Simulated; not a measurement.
**MoO (triplet): one geometry, many settings**

What do other methods and options give for MoO (triplet) at this geometry, and how long do they take?

The runs use an electronic-structure code, Gaussian basis; the settings change from run to run.

13 further runs of the same task are left out: 3 for a known fault of the program, 2 that didn't finish, 8 set aside as unsound or not needed.

**1. The system**

The geometry is a PBE0/def2-TZVP stationary point (not a proven minimum) of the parent state, kept for this charge and spin. No spin-orbit coupling is included. Elements past krypton take def2 core potentials.

2 atoms, charge 0, spin multiplicity 3.

Atoms are counted from 1 here; the program's logs count them from 0.

Bond lengths: Mo1–O2 1.623 Å.

Coordinates:

```xyz
2
charge 0, multiplicity 3
Mo    0.0000    0.0000    0.0000
O     0.0000    0.0000    1.6230
```

**2. NEVPT2(8,5)/def2-SVP**

The input, in.yaml:

```yaml
crystal:
  periodic: [false, false, false]
  atoms:
    - {symbol: Mo, position_ang: [0.000000, 0.000000, 0.000000]}
    - {symbol: O, position_ang: [0.000000, 0.000000, 1.623000]}
basis:
  gaussian: {orbitals: def2-SVP}
magnetization: {spin_polarized: false, initial_magnetization: 2}
correlation: {method: sc_nevpt2, electrons: outside_noble_gas, active_space: {window: {electrons: 8, orbitals: 5}, states: [{multiplicity: 3, weights: [1, 1, 0.5]}], root: 1}}
```

Started as:

```bash
$ dft run in.yaml --threads 1 --pin off --events-out ev --progress --plain --max-ram 2393MiB
```

The log of the run, cut to the lines that bear on the results:

```text
Functional definition: HF
  name "HF"
  cite "Fock, Z. Phys. 61, 126 (1930) doi:10.1007/BF01340294"
  parent pbe
[...]
766 factors; integrals over basis functions are off by at most 1.9e-7 eV
[...]
mean field -3870.48011626 eV, -142.2375207668 hartree, gradient 2.3e-6 eV, S^2 2.000000; 21 other end points of the search recorded, 0 dependent functions left out
reference -3870.48011626 eV, -142.2375207668 hartree; 12, 10 occupied and 33, 35 virtual orbitals, 766 factors
state -3870.41600942 eV, -142.2351648840 hartree
state -3870.41600942 eV, -142.2351648840 hartree
state -3869.76793094 eV, -142.2113484391 hartree
state -3870.41600942 eV, -142.2351648840 hartree; corrected -3879.18624182 eV, -142.5574649800 hartree
state -3870.41600942 eV, -142.2351648840 hartree; corrected -3879.18624182 eV, -142.5574649800 hartree
state -3869.76793094 eV, -142.2113484391 hartree; corrected -3879.32368559 eV, -142.5625159456 hartree
WARN: 2 active orbitals are nearly empty or full. The corrections depend on them more than the energy does, and are more stable in an active space without them
Total energy: -3879.18624182 eV, -142.5574649800 hartree
```

It took 6.5 s on 1 thread of Arm Neoverse V1, shared host.

From the report: 7 determinants; active occupations (of the averaged states) 2.00, 2.00, 1.40, 1.40, 1.20. The report marks this result as in doubt.

**3. CCSD on UHF/def2-mTZVP**

The input, in.yaml:

```yaml
crystal:
  periodic: [false, false, false]
  atoms:
    - {symbol: Mo, position_ang: [0.000000, 0.000000, 0.000000]}
    - {symbol: O, position_ang: [0.000000, 0.000000, 1.623000]}
basis:
  gaussian: {orbitals: def2-mTZVP}
magnetization: {spin_polarized: true, initial_magnetization: 2}
correlation: {method: ccsd, electrons: outside_noble_gas}
scf: {lower_state_search: off}
```

Same command.

The log of the run, cut to the lines that bear on the results:

```text
Functional definition: HF
  name "HF"
  cite "Fock, Z. Phys. 61, 126 (1930) doi:10.1007/BF01340294"
  parent pbe
[...]
590 factors; integrals over basis functions are off by at most 4.5e-4 eV
[...]
mean field -3873.63132533 eV, -142.3533255644 hartree, gradient 2.3e-6 eV, S^2 2.799709; 0 other end points of the search recorded, 0 dependent functions left out
5 core orbitals not correlated: weight in the atoms' cores, before any rotation towards them, 0.956 or more for the frozen orbitals, at most 0.038 for the correlated occupied ones
reference -3873.63132533 eV, -142.3533255644 hartree; 7, 5 occupied and 45, 47 virtual orbitals, 590 factors
second order -8.57700720 eV of doubles, -0.00000000 eV of singles
cycle   1  -7.58010169 eV  change     1.0e0 eV  update   1.9e-1
[...]
cycle  20  -8.76206127 eV  change   -3.7e-6 eV  update   2.6e-6
Total energy: -3882.39338661 eV, -142.6753253770 hartree
Checks for a lower state left out: stability, starts, cluster_reference, orbital_swaps, neighbouring_geometries, increment
```

Wall time 1.9 s (1 thread of Arm Neoverse V1, shared host).

From the report: ⟨S²⟩ of the determinant 2.800 (pure triplet: 2.00); correlation -8.7621 eV; T1 0.082; largest double amplitude 0.12. The determinant is far from a pure spin state, so its energy mixes those of several spin states (harmless only where they are near-degenerate, as at dissociation).

**4. MP2 on UHF/def2-SVP**

The input, in.yaml:

```yaml
crystal:
  periodic: [false, false, false]
  atoms:
    - {symbol: Mo, position_ang: [0.000000, 0.000000, 0.000000]}
    - {symbol: O, position_ang: [0.000000, 0.000000, 1.623000]}
basis:
  gaussian: {orbitals: def2-SVP}
magnetization: {spin_polarized: true, initial_magnetization: 2}
correlation: {method: mp2, electrons: valence}
output: {forces: true}
```

Same command.

The log of the run, cut to the lines that bear on the results:

```text
Functional definition: HF
  name "HF"
  cite "Fock, Z. Phys. 61, 126 (1930) doi:10.1007/BF01340294"
  parent pbe
[...]
457 factors; integrals over basis functions are off by at most 1.2e-3 eV
[...]
mean field -3870.91460600 eV, -142.2534879703 hartree, gradient 4.3e-6 eV, S^2 2.861448; 21 other end points of the search recorded, 0 dependent functions left out
1 core orbitals not correlated: weight in the atoms' cores, before any rotation towards them, 1.000 or more for the frozen orbitals, at most 0.000 for the correlated occupied ones
reference -3870.91460600 eV, -142.2534879703 hartree; 11, 9 occupied and 33, 35 virtual orbitals, 457 factors
second order -13.24554542 eV of doubles, -0.00000000 eV of singles
[...]
Total energy: -3884.16015141 eV, -142.7402527862 hartree
Atom 0 at     0.000000     0.000000     0.000000 Å, force    -0.000000    -0.000000     2.349892 eV/Å
Atom 1 at     0.000000     0.000000     1.623000 Å, force     0.000000     0.000000    -2.349892 eV/Å
Dipole moment:     0.069086    -0.000000    -0.415622 e Å
```

Wall time 3.6 s (1 thread of Arm Neoverse V1, shared host).

From the report: ⟨S²⟩ of the determinant 2.861 (pure triplet: 2.00). The determinant is far from a pure spin state, so its energy mixes those of several spin states (harmless only where they are near-degenerate, as at dissociation).

**5. CCSD(T) on ROHF/def2-SVP**

The input, in.yaml:

```yaml
crystal:
  periodic: [false, false, false]
  atoms:
    - {symbol: Mo, position_ang: [0.000000, 0.000000, 0.000000]}
    - {symbol: O, position_ang: [0.000000, 0.000000, 1.623000]}
basis:
  gaussian: {orbitals: def2-SVP}
magnetization: {spin_polarized: false, initial_magnetization: 2}
correlation: {method: ccsd_t, electrons: all}
scf: {omitted_lower_state_checks: [cluster_reference]}
```

Launched as before.

The log of the run, cut to the lines that bear on the results:

```text
Functional definition: HF
  name "HF"
  cite "Fock, Z. Phys. 61, 126 (1930) doi:10.1007/BF01340294"
  parent pbe
[...]
457 factors; integrals over basis functions are off by at most 1.2e-3 eV
[...]
mean field -3870.48001064 eV, -142.2375168854 hartree, gradient 2.3e-6 eV, S^2 2.000000; 21 other end points of the search recorded, 0 dependent functions left out
reference -3870.48001064 eV, -142.2375168854 hartree; 12, 10 occupied and 33, 35 virtual orbitals, 457 factors
second order -13.65599651 eV of doubles, -0.06518926 eV of singles
cycle   1  -11.95756791 eV  change     1.8e0 eV  update   2.3e-1
[...]
cycle  13  -13.06636752 eV  change   -8.2e-6 eV  update   1.6e-5
perturbative correction -0.74050780 eV, -0.0272131597 hartree
Total energy: -3884.28688596 eV, -142.7449101949 hartree
Checks for a lower state left out: cluster_reference
```

Run time: 4 s. Hardware: 1 thread of Arm Neoverse V1, shared host.

From the report: correlation -13.8069 eV; T1 0.031; largest double amplitude 0.06.

**6. CISD/def2-SVP**

Edit in.yaml of step 5 so:

```diff
@@ -8,3 +8,4 @@
 magnetization: {spin_polarized: false, initial_magnetization: 2}
-correlation: {method: ccsd_t, electrons: all}
-scf: {omitted_lower_state_checks: [cluster_reference]}
+correlation: {active_space: {ras: {orbitals: [10, 2, 33], electrons: 22, max_holes: 2, max_particles: 2}, fixed_orbitals: true}}
+accuracy: high
+output: {forces: true}
```

Same command.

The log of the run, cut to the lines that bear on the results:

```text
Functional definition: HF
  name "HF"
  cite "Fock, Z. Phys. 61, 126 (1930) doi:10.1007/BF01340294"
  parent pbe
[...]
862 factors; integrals over basis functions are off by at most 3.4e-9 eV
[...]
mean field -3870.48011629 eV, -142.2375207680 hartree, gradient 2.9e-8 eV, S^2 2.000000; 21 other end points of the search recorded, 0 dependent functions left out
reference -3870.48011629 eV, -142.2375207680 hartree; 12, 10 occupied and 33, 35 virtual orbitals, 862 factors
state -3882.13406727 eV, -142.6657955672 hartree
[...]
Total energy: -3882.13406727 eV, -142.6657955672 hartree
Atom 0 at     0.000000     0.000000     0.000000 Å, force     0.000000    -0.000000     0.213779 eV/Å
Atom 1 at     0.000000     0.000000     1.623000 Å, force     0.000000     0.000000    -0.213779 eV/Å
Dipole moment:    -0.000000     0.000000    -0.623749 e Å
```

It took 1.8 min on 1 thread of Arm Neoverse V1, shared host; peak memory 0.3 GiB.

From the report: 232,636 determinants.

**7. The runs in one table**

 † marks a result that the program doubts.

```
                                                level         correlated  functions  energy (eV)     time
NEVPT2(8,5)/def2-SVP (excited root 1 of an average) †  outside noble gas         45   -3879.1862    6.5 s
                               CCSD on UHF/def2-mTZVP  outside noble gas         57   -3882.3934    1.9 s
                                  MP2 on UHF/def2-SVP            valence         45   -3884.1602    3.6 s
                             CCSD(T) on ROHF/def2-SVP                all         45   -3884.2869      4 s
                                        CISD/def2-SVP                all         45   -3882.1341  1.8 min
```

**8. What came out**

| quantity | value |
| --- | --- |
| runs | 5 |
| quickest | CCSD on UHF/def2-mTZVP, 1.9 s |
| slowest | CISD/def2-SVP, 1.8 min |

What this shows: Total energies in different bases, with other cores or another treatment of relativity can't be set against each other. CISD/def2-SVP took 56 times as long as CCSD on UHF/def2-mTZVP; the jobs differ in more than the method.
